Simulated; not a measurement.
# CHAlGa (quartet): PBE, r2SCAN, PBE0, B3LYP, r2SCAN0, wB97M-V over vertical spin and charge gaps, cc-pVTZ

Aim: run CHAlGa (quartet) with these functionals over vertical spin and charge gaps, and hold them against the top wave-function level at the same points.

The runs use an electronic-structure code, Gaussian basis; cc-pVTZ, all electrons in the functionals.

Plan: PBE, r2SCAN, PBE0, B3LYP, r2SCAN0, wB97M-V, at charge 0, quartet; charge 0, doublet; charge 0, sextet; charge 1, triplet; charge 1, quintet (not every functional at every point).

4 further runs of the same task are left out: 1 for a known fault of the program, 3 set aside as unsound or not needed.

**1. The system**

The geometry is a PBE0/def2-TZVP stationary point (not a proven minimum). No spin-orbit coupling is included. The filled d shell of Ga may be among the frozen orbitals whatever the setting's name suggests; the logs give the count.

4 atoms, charge 0, spin multiplicity 4.

Atoms are counted from 1 here; the program's logs count them from 0.

Bond lengths: C1–Al2 1.943 Å, Al2–Ga3 2.652 Å, Al2–H4 1.870 Å, Ga3–H4 1.887 Å. Angles: C1–Al2–Ga3 152.6°, C1–Al2–H4 107.2°, Ga3–Al2–H4 45.3°, Al2–Ga3–H4 44.8°, Al2–H4–Ga3 89.8°.

No dispersion term is added; wB97M-V holds VV10 nonlocal correlation. B3LYP takes the VWN-RPA correlation.

The geometry shown and the zero of energy belong to the point charge 0, quartet. The yardstick, UCCSD(T), and other wave-function levels (R restricted, U unrestricted, valence and pair active spaces) come from earlier runs.

**2. PBE, charge 0, quartet**

in.yaml

```yaml
crystal:
  periodic: [false, false, false]
  atoms:
    - {symbol: C, position_ang: [0.000000, 0.353117, 3.308131]}
    - {symbol: Al, position_ang: [0.000000, -0.307507, 1.481286]}
    - {symbol: Ga, position_ang: [0.000000, 0.041063, -1.148206]}
    - {symbol: H, position_ang: [0.000000, 1.183406, 0.353214]}
basis:
  gaussian: {orbitals: cc-pVTZ}
magnetization: {spin_polarized: true, initial_magnetization: 3}
hamiltonian: {xc: {name: PBE}}
output: {orbitals: {seedname: orbitals}}
```

Command:

```
$ dft run in.yaml --threads 2 --pin off --events-out ev --progress --plain --max-ram 24576MiB --backend cuda --devices 0, --max-vram 18GiB
```

Log, cut to the lines that bear on the results:

```text
Functional definition: PBE
  name "PBE"
  cite "Perdew, Burke & Ernzerhof, Phys. Rev. Lett. 77, 3865 (1996) doi:10.1103/PhysRevLett.77.3865"
  parent pbe
[...]
860 factors; their error is unknown
[...]
mean field -60010.57210491 eV, -2205.3478482288 hartree, gradient 2.5e-5 eV, S^2 3.761158; 6 other end points of the search recorded, 0 dependent functions left out
reference -60010.57214255 eV, -2205.3478496121 hartree; 27, 24 occupied and 94, 97 virtual orbitals, 860 factors
Total energy: -60010.57214255 eV, -2205.3478496121 hartree
```

Wall time 4.3 s (1 × H100 (card shared with other runs) with 2 threads of AMD EPYC 7R13, shared host); peak host memory 0.76 GiB.

From the report: ⟨S²⟩ of the determinant 3.761 (pure quartet: 3.75).

**3. PBE, charge 0, doublet**

in.yaml, as its differences from that of step 2:

```diff
@@ -9,3 +9,3 @@
   gaussian: {orbitals: cc-pVTZ}
-magnetization: {spin_polarized: true, initial_magnetization: 3}
+magnetization: {spin_polarized: true, initial_magnetization: 1}
 hamiltonian: {xc: {name: PBE}}
```

Same command.

Log, cut to the lines that bear on the results:

```text
Functional definition: PBE
  name "PBE"
  cite "Perdew, Burke & Ernzerhof, Phys. Rev. Lett. 77, 3865 (1996) doi:10.1103/PhysRevLett.77.3865"
  parent pbe
[...]
860 factors; their error is unknown
[...]
mean field -60010.27543629 eV, -2205.3369458580 hartree, gradient 7.9e-6 eV, S^2 1.669069; 17 other end points of the search recorded, 0 dependent functions left out
reference -60010.27547340 eV, -2205.3369472218 hartree; 26, 25 occupied and 95, 96 virtual orbitals, 860 factors
Total energy: -60010.27547340 eV, -2205.3369472218 hartree
```

Run time: 15 s. Hardware: 1 × H100 (card shared with other runs) with 2 threads of AMD EPYC 7R13, shared host; peak host memory 0.76 GiB.

From the report: ⟨S²⟩ of the determinant 1.669 (pure doublet: 0.75). The determinant is far from a pure spin state, so its energy mixes those of several spin states (harmless only where they are near-degenerate, as at dissociation).

From charge 0, quartet: +6.8 kcal/mol.

**4. PBE, charge 0, sextet**

in.yaml, as its differences from that of step 3:

```diff
@@ -9,3 +9,3 @@
   gaussian: {orbitals: cc-pVTZ}
-magnetization: {spin_polarized: true, initial_magnetization: 1}
+magnetization: {spin_polarized: true, initial_magnetization: 5}
 hamiltonian: {xc: {name: PBE}}
```

Launched as before.

Log, cut to the lines that bear on the results:

```text
Functional definition: PBE
  name "PBE"
  cite "Perdew, Burke & Ernzerhof, Phys. Rev. Lett. 77, 3865 (1996) doi:10.1103/PhysRevLett.77.3865"
  parent pbe
[...]
860 factors; their error is unknown
[...]
mean field -60008.77401671 eV, -2205.2817697063 hartree, gradient 5.4e-5 eV, S^2 8.754771; 4 other end points of the search recorded, 0 dependent functions left out
reference -60008.77405742 eV, -2205.2817712022 hartree; 28, 23 occupied and 93, 98 virtual orbitals, 860 factors
Total energy: -60008.77405742 eV, -2205.2817712022 hartree
```

Run time: 8 s. Hardware: 1 × H100 (card shared with other runs) with 2 threads of AMD EPYC 7R13, shared host; peak host memory 0.85 GiB.

From the report: ⟨S²⟩ of the determinant 8.755 (pure sextet: 8.75).

From charge 0, quartet: +41.5 kcal/mol.

**5. PBE, charge 1, triplet**

in.yaml, as its differences from that of step 4:

```diff
@@ -9,3 +9,4 @@
   gaussian: {orbitals: cc-pVTZ}
-magnetization: {spin_polarized: true, initial_magnetization: 5}
+total_charge: 1
+magnetization: {spin_polarized: true, initial_magnetization: 2}
 hamiltonian: {xc: {name: PBE}}
```

Launched as before.

Log, cut to the lines that bear on the results:

```text
Functional definition: PBE
  name "PBE"
  cite "Perdew, Burke & Ernzerhof, Phys. Rev. Lett. 77, 3865 (1996) doi:10.1103/PhysRevLett.77.3865"
  parent pbe
[...]
860 factors; their error is unknown
[...]
mean field -60002.93993080 eV, -2205.0673710035 hartree, gradient 4.2e-5 eV, S^2 2.347315; 8 other end points of the search recorded, 0 dependent functions left out
reference -60002.93997361 eV, -2205.0673725767 hartree; 26, 24 occupied and 95, 97 virtual orbitals, 860 factors
Total energy: -60002.93997361 eV, -2205.0673725767 hartree
```

Wall time 7 s (1 × H100 (card shared with other runs) with 2 threads of AMD EPYC 7R13, shared host); peak host memory 0.77 GiB.

From the report: ⟨S²⟩ of the determinant 2.347 (pure triplet: 2.00).

From charge 0, quartet: +176.0 kcal/mol.

**6. PBE, charge 1, quintet**

in.yaml, as its differences from that of step 5:

```diff
@@ -10,3 +10,3 @@
 total_charge: 1
-magnetization: {spin_polarized: true, initial_magnetization: 2}
+magnetization: {spin_polarized: true, initial_magnetization: 4}
 hamiltonian: {xc: {name: PBE}}
```

Launched as before.

Log, cut to the lines that bear on the results:

```text
Functional definition: PBE
  name "PBE"
  cite "Perdew, Burke & Ernzerhof, Phys. Rev. Lett. 77, 3865 (1996) doi:10.1103/PhysRevLett.77.3865"
  parent pbe
[...]
860 factors; their error is unknown
[...]
mean field -60002.33221760 eV, -2205.0450379552 hartree, gradient 6.7e-5 eV, S^2 6.004300; 4 other end points of the search recorded, 0 dependent functions left out
reference -60002.33226298 eV, -2205.0450396231 hartree; 27, 23 occupied and 94, 98 virtual orbitals, 860 factors
Total energy: -60002.33226298 eV, -2205.0450396231 hartree
```

Run time: 11 s. Hardware: 1 × H100 (card shared with other runs) with 2 threads of AMD EPYC 7R13, shared host; peak host memory 0.75 GiB.

From the report: ⟨S²⟩ of the determinant 6.004 (pure quintet: 6.00).

From charge 0, quartet: +190.0 kcal/mol.

**7. r2SCAN, charge 0, quartet**

in.yaml, as its differences from that of step 6:

```diff
@@ -9,5 +9,3 @@
   gaussian: {orbitals: cc-pVTZ}
-total_charge: 1
-magnetization: {spin_polarized: true, initial_magnetization: 4}
-hamiltonian: {xc: {name: PBE}}
-output: {orbitals: {seedname: orbitals}}
+magnetization: {spin_polarized: true, initial_magnetization: 3}
+hamiltonian: {xc: {name: r2SCAN}}
```

The command is unchanged.

Log, cut to the lines that bear on the results:

```text
Functional definition: r2SCAN
  name "r2SCAN"
  cite "Furness, Kaplan, Ning, Perdew & Sun, J. Phys. Chem. Lett. 11, 8208 (2020) doi:10.1021/acs.jpclett.0c02405"
  cite "Furness, Kaplan, Ning, Perdew & Sun, J. Phys. Chem. Lett. 11, 9248 (2020) doi:10.1021/acs.jpclett.0c03077"
  parent r2scan
[...]
860 factors; their error is unknown
[...]
mean field -60021.91877349 eV, -2205.7648306080 hartree, gradient 9.5e-6 eV, S^2 3.783096; 5 other end points of the search recorded, 0 dependent functions left out
reference -60021.91878973 eV, -2205.7648312049 hartree; 27, 24 occupied and 94, 97 virtual orbitals, 860 factors
Total energy: -60021.91878973 eV, -2205.7648312049 hartree
```

It took 3.5 s on 1 × H100 (card shared with other runs) with 2 threads of AMD EPYC 7R13, shared host; peak host memory 0.79 GiB.

From the report: ⟨S²⟩ of the determinant 3.783 (pure quartet: 3.75).

**8. r2SCAN, charge 0, doublet**

in.yaml, as its differences from that of step 7:

```diff
@@ -9,3 +9,3 @@
   gaussian: {orbitals: cc-pVTZ}
-magnetization: {spin_polarized: true, initial_magnetization: 3}
+magnetization: {spin_polarized: true, initial_magnetization: 1}
 hamiltonian: {xc: {name: r2SCAN}}
```

Same command.

Log, cut to the lines that bear on the results:

```text
Functional definition: r2SCAN
  name "r2SCAN"
  cite "Furness, Kaplan, Ning, Perdew & Sun, J. Phys. Chem. Lett. 11, 8208 (2020) doi:10.1021/acs.jpclett.0c02405"
  cite "Furness, Kaplan, Ning, Perdew & Sun, J. Phys. Chem. Lett. 11, 9248 (2020) doi:10.1021/acs.jpclett.0c03077"
  parent r2scan
[...]
860 factors; their error is unknown
[...]
mean field -60021.54866990 eV, -2205.7512295518 hartree, gradient 5.3e-6 eV, S^2 1.737986; 14 other end points of the search recorded, 0 dependent functions left out
reference -60021.54868629 eV, -2205.7512301541 hartree; 26, 25 occupied and 95, 96 virtual orbitals, 860 factors
Total energy: -60021.54868629 eV, -2205.7512301541 hartree
```

It took 12 s on 1 × H100 (card shared with other runs) with 2 threads of AMD EPYC 7R13, shared host; peak host memory 0.8 GiB.

From the report: ⟨S²⟩ of the determinant 1.738 (pure doublet: 0.75). The determinant is far from a pure spin state, so its energy mixes those of several spin states (harmless only where they are near-degenerate, as at dissociation).

From charge 0, quartet: +8.5 kcal/mol.

**9. r2SCAN, charge 0, sextet**

in.yaml, as its differences from that of step 8:

```diff
@@ -9,3 +9,4 @@
   gaussian: {orbitals: cc-pVTZ}
-magnetization: {spin_polarized: true, initial_magnetization: 1}
+magnetization: {spin_polarized: true, initial_magnetization: 5}
 hamiltonian: {xc: {name: r2SCAN}}
+output: {forces: true}
```

Same command.

Log:

```text
Functional definition: r2SCAN
  name "r2SCAN"
  cite "Furness, Kaplan, Ning, Perdew & Sun, J. Phys. Chem. Lett. 11, 8208 (2020) doi:10.1021/acs.jpclett.0c02405"
  cite "Furness, Kaplan, Ning, Perdew & Sun, J. Phys. Chem. Lett. 11, 9248 (2020) doi:10.1021/acs.jpclett.0c03077"
  parent r2scan
  parameter k0 = 0.174
  parameter k1 = 0.065
  parameter a1 = 4.9479
  exchange = r2scan_x(k0 = k0, k1 = k1, a1 = a1)
  correlation = r2scan_c
860 factors; their error is unknown
mean field evaluation 1: about -60012.9235 eV, gradient 3.1e1 eV
mean field evaluation 2: about -59916.4469 eV, gradient 7.9e1 eV
mean field evaluation 4: about -60015.5648 eV, gradient 2.0e1 eV
mean field evaluation 8: about -60020.4612 eV, gradient 5.7e-1 eV
mean field evaluation 16: about -60020.4514 eV, gradient 4.1e-3 eV
mean field evaluation 32: about -60020.3811 eV, gradient 1.2e0 eV
mean field -60020.45143440 eV, -2205.7109068911 hartree, gradient 6.0e-5 eV, S^2 8.760575; 3 other end points of the search recorded, 0 dependent functions left out
the calculation of the forces begins
reference -60020.45145101 eV, -2205.7109075016 hartree; 28, 23 occupied and 93, 98 virtual orbitals, 860 factors
Total energy: -60020.45145101 eV, -2205.7109075016 hartree
Atom 0 at     0.000000     0.353117     3.308131 Å, force     0.000000    -0.288175     0.135251 eV/Å
Atom 1 at     0.000000    -0.307507     1.481286 Å, force    -0.000000     1.520030    -1.009502 eV/Å
Atom 2 at     0.000000     0.041063    -1.148206 Å, force     0.000000    -0.376805    -0.031629 eV/Å
Atom 3 at     0.000000     1.183406     0.353214 Å, force    -0.000000    -0.855051     0.905880 eV/Å
Dipole moment:    -0.000000    -0.127294    -0.022374 e Å
```

It took 8.5 s on 1 × H100 (card shared with other runs) with 2 threads of AMD EPYC 7R13, shared host; peak host memory 0.78 GiB.

From the report: ⟨S²⟩ of the determinant 8.761 (pure sextet: 8.75).

From charge 0, quartet: +33.8 kcal/mol.

**10. r2SCAN, charge 1, triplet**

in.yaml, as its differences from that of step 9:

```diff
@@ -9,4 +9,4 @@
   gaussian: {orbitals: cc-pVTZ}
-magnetization: {spin_polarized: true, initial_magnetization: 5}
+total_charge: 1
+magnetization: {spin_polarized: true, initial_magnetization: 2}
 hamiltonian: {xc: {name: r2SCAN}}
-output: {forces: true}
```

The command is unchanged.

Log, cut to the lines that bear on the results:

```text
Functional definition: r2SCAN
  name "r2SCAN"
  cite "Furness, Kaplan, Ning, Perdew & Sun, J. Phys. Chem. Lett. 11, 8208 (2020) doi:10.1021/acs.jpclett.0c02405"
  cite "Furness, Kaplan, Ning, Perdew & Sun, J. Phys. Chem. Lett. 11, 9248 (2020) doi:10.1021/acs.jpclett.0c03077"
  parent r2scan
[...]
860 factors; their error is unknown
[...]
mean field -60014.27989637 eV, -2205.4841070515 hartree, gradient 3.2e-5 eV, S^2 2.661417; 12 other end points of the search recorded, 0 dependent functions left out
reference -60014.27991399 eV, -2205.4841076991 hartree; 26, 24 occupied and 95, 97 virtual orbitals, 860 factors
Total energy: -60014.27991399 eV, -2205.4841076991 hartree
```

It took 9 s on 1 × H100 (card shared with other runs) with 2 threads of AMD EPYC 7R13, shared host; peak host memory 0.81 GiB.

From the report: ⟨S²⟩ of the determinant 2.661 (pure triplet: 2.00). The determinant is far from a pure spin state, so its energy mixes those of several spin states (harmless only where they are near-degenerate, as at dissociation).

From charge 0, quartet: +176.2 kcal/mol.

**11. r2SCAN, charge 1, quintet**

in.yaml, as its differences from that of step 10:

```diff
@@ -10,3 +10,4 @@
 total_charge: 1
-magnetization: {spin_polarized: true, initial_magnetization: 2}
+magnetization: {spin_polarized: true, initial_magnetization: 4}
 hamiltonian: {xc: {name: r2SCAN}}
+output: {forces: true}
```

Same command.

Log:

```text
Functional definition: r2SCAN
  name "r2SCAN"
  cite "Furness, Kaplan, Ning, Perdew & Sun, J. Phys. Chem. Lett. 11, 8208 (2020) doi:10.1021/acs.jpclett.0c02405"
  cite "Furness, Kaplan, Ning, Perdew & Sun, J. Phys. Chem. Lett. 11, 9248 (2020) doi:10.1021/acs.jpclett.0c03077"
  parent r2scan
  parameter k0 = 0.174
  parameter k1 = 0.065
  parameter a1 = 4.9479
  exchange = r2scan_x(k0 = k0, k1 = k1, a1 = a1)
  correlation = r2scan_c
860 factors; their error is unknown
mean field evaluation 1: about -59994.8242 eV, gradient 4.6e1 eV
mean field evaluation 2: about -59832.6531 eV, gradient 9.1e1 eV
mean field evaluation 4: about -60012.2186 eV, gradient 1.4e1 eV
mean field evaluation 8: about -60013.8962 eV, gradient 2.8e-1 eV
mean field evaluation 16: about -60013.8820 eV, gradient 5.6e-3 eV
mean field evaluation 32: about -60013.8820 eV, gradient 1.4e-5 eV
mean field -60013.88200629 eV, -2205.4694848609 hartree, gradient 2.5e-5 eV, S^2 6.010141; 3 other end points of the search recorded, 0 dependent functions left out
the calculation of the forces begins
reference -60013.88202398 eV, -2205.4694855108 hartree; 27, 23 occupied and 94, 98 virtual orbitals, 860 factors
Total energy: -60013.88202398 eV, -2205.4694855108 hartree
Atom 0 at     0.000000     0.353117     3.308131 Å, force    -0.000000    -0.563099    -0.694954 eV/Å
Atom 1 at     0.000000    -0.307507     1.481286 Å, force     0.000000     1.613048     1.108936 eV/Å
Atom 2 at     0.000000     0.041063    -1.148206 Å, force     0.000000    -0.305523    -1.480078 eV/Å
Atom 3 at     0.000000     1.183406     0.353214 Å, force    -0.000000    -0.744426     1.066096 eV/Å
Dipole moment:    -0.000000    -0.204544     0.278792 e Å
```

Run time: 11 s. Hardware: 1 × H100 (card shared with other runs) with 2 threads of AMD EPYC 7R13, shared host; peak host memory 0.78 GiB.

From the report: ⟨S²⟩ of the determinant 6.010 (pure quintet: 6.00).

From charge 0, quartet: +185.3 kcal/mol.

**12. PBE0, charge 0, quartet**

in.yaml, as its differences from that of step 11:

```diff
@@ -9,5 +9,4 @@
   gaussian: {orbitals: cc-pVTZ}
-total_charge: 1
-magnetization: {spin_polarized: true, initial_magnetization: 4}
-hamiltonian: {xc: {name: r2SCAN}}
-output: {forces: true}
+magnetization: {spin_polarized: true, initial_magnetization: 3}
+hamiltonian: {xc: {name: PBE0}}
+output: {orbitals: {seedname: orbitals}}
```

Same command.

Log, cut to the lines that bear on the results:

```text
Functional definition: PBE0
  name "PBE0"
  cite "Adamo & Barone, J. Chem. Phys. 110, 6158 (1999) doi:10.1063/1.478522"
  cite "Perdew, Burke & Ernzerhof, Phys. Rev. Lett. 77, 3865 (1996) doi:10.1103/PhysRevLett.77.3865"
  parent pbe
[...]
918 factors; their error is unknown
[...]
mean field -60012.21578641 eV, -2205.4082524096 hartree, gradient 4.5e-5 eV, S^2 3.779141; 1 other end points of the search recorded, 0 dependent functions left out
reference -60012.21581475 eV, -2205.4082534510 hartree; 27, 24 occupied and 94, 97 virtual orbitals, 918 factors
Total energy: -60012.21581475 eV, -2205.4082534510 hartree
```

It took 2.5 s on 1 × H100 (card shared with other runs) with 2 threads of AMD EPYC 7R13, shared host; peak host memory 0.77 GiB.

From the report: ⟨S²⟩ of the determinant 3.779 (pure quartet: 3.75).

**13. PBE0, charge 0, doublet**

in.yaml, as its differences from that of step 12:

```diff
@@ -9,3 +9,3 @@
   gaussian: {orbitals: cc-pVTZ}
-magnetization: {spin_polarized: true, initial_magnetization: 3}
+magnetization: {spin_polarized: true, initial_magnetization: 1}
 hamiltonian: {xc: {name: PBE0}}
```

Same command.

Log, cut to the lines that bear on the results:

```text
Functional definition: PBE0
  name "PBE0"
  cite "Adamo & Barone, J. Chem. Phys. 110, 6158 (1999) doi:10.1063/1.478522"
  cite "Perdew, Burke & Ernzerhof, Phys. Rev. Lett. 77, 3865 (1996) doi:10.1103/PhysRevLett.77.3865"
  parent pbe
[...]
918 factors; their error is unknown
[...]
mean field -60011.84451682 eV, -2205.3946085041 hartree, gradient 7.3e-6 eV, S^2 1.708030; 12 other end points of the search recorded, 0 dependent functions left out
reference -60011.84454488 eV, -2205.3946095352 hartree; 26, 25 occupied and 95, 96 virtual orbitals, 918 factors
Total energy: -60011.84454488 eV, -2205.3946095352 hartree
```

Wall time 12 s (1 × H100 (card shared with other runs) with 2 threads of AMD EPYC 7R13, shared host); peak host memory 0.78 GiB.

From the report: ⟨S²⟩ of the determinant 1.708 (pure doublet: 0.75). The determinant is far from a pure spin state, so its energy mixes those of several spin states (harmless only where they are near-degenerate, as at dissociation).

From charge 0, quartet: +8.6 kcal/mol.

**14. PBE0, charge 0, sextet**

in.yaml, as its differences from that of step 13:

```diff
@@ -9,4 +9,4 @@
   gaussian: {orbitals: cc-pVTZ}
-magnetization: {spin_polarized: true, initial_magnetization: 1}
+magnetization: {spin_polarized: true, initial_magnetization: 5}
 hamiltonian: {xc: {name: PBE0}}
-output: {orbitals: {seedname: orbitals}}
+output: {forces: true, orbitals: {seedname: orbitals}}
```

Launched as before.

Log, cut to the lines that bear on the results:

```text
Functional definition: PBE0
  name "PBE0"
  cite "Adamo & Barone, J. Chem. Phys. 110, 6158 (1999) doi:10.1063/1.478522"
  cite "Perdew, Burke & Ernzerhof, Phys. Rev. Lett. 77, 3865 (1996) doi:10.1103/PhysRevLett.77.3865"
  parent pbe
[...]
918 factors; their error is unknown
[...]
mean field -60010.54665158 eV, -2205.3469128360 hartree, gradient 5.2e-5 eV, S^2 8.756310; 4 other end points of the search recorded, 0 dependent functions left out
[...]
Total energy: -60010.54668218 eV, -2205.3469139606 hartree
Atom 0 at     0.000000     0.353117     3.308131 Å, force    -0.000000    -0.286010     0.138665 eV/Å
Atom 1 at     0.000000    -0.307507     1.481286 Å, force     0.000000     1.518944    -0.837564 eV/Å
Atom 2 at     0.000000     0.041063    -1.148206 Å, force    -0.000000    -0.389652    -0.279926 eV/Å
Atom 3 at     0.000000     1.183406     0.353214 Å, force     0.000000    -0.843282     0.978825 eV/Å
Dipole moment:    -0.000000    -0.129003    -0.083542 e Å
```

Run time: 6 s. Hardware: 1 × H100 (card shared with other runs) with 2 threads of AMD EPYC 7R13, shared host; peak host memory 0.77 GiB.

From the report: ⟨S²⟩ of the determinant 8.756 (pure sextet: 8.75).

From charge 0, quartet: +38.5 kcal/mol.

**15. PBE0, charge 1, triplet**

in.yaml, as its differences from that of step 14:

```diff
@@ -9,4 +9,5 @@
   gaussian: {orbitals: cc-pVTZ}
-magnetization: {spin_polarized: true, initial_magnetization: 5}
+total_charge: 1
+magnetization: {spin_polarized: true, initial_magnetization: 2}
 hamiltonian: {xc: {name: PBE0}}
-output: {forces: true, orbitals: {seedname: orbitals}}
+output: {orbitals: {seedname: orbitals}}
```

Launched as before.

Log, cut to the lines that bear on the results:

```text
Functional definition: PBE0
  name "PBE0"
  cite "Adamo & Barone, J. Chem. Phys. 110, 6158 (1999) doi:10.1063/1.478522"
  cite "Perdew, Burke & Ernzerhof, Phys. Rev. Lett. 77, 3865 (1996) doi:10.1103/PhysRevLett.77.3865"
  parent pbe
[...]
918 factors; their error is unknown
[...]
mean field -60004.55702155 eV, -2205.1267979925 hartree, gradient 2.4e-5 eV, S^2 2.626026; 8 other end points of the search recorded, 0 dependent functions left out
reference -60004.55705359 eV, -2205.1267991697 hartree; 26, 24 occupied and 95, 97 virtual orbitals, 918 factors
Total energy: -60004.55705359 eV, -2205.1267991697 hartree
```

It took 5.5 s on 1 × H100 (card shared with other runs) with 2 threads of AMD EPYC 7R13, shared host; peak host memory 0.79 GiB.

From the report: ⟨S²⟩ of the determinant 2.626 (pure triplet: 2.00). The determinant is far from a pure spin state, so its energy mixes those of several spin states (harmless only where they are near-degenerate, as at dissociation).

From charge 0, quartet: +176.6 kcal/mol.

(Continued in part 2 of 3.)
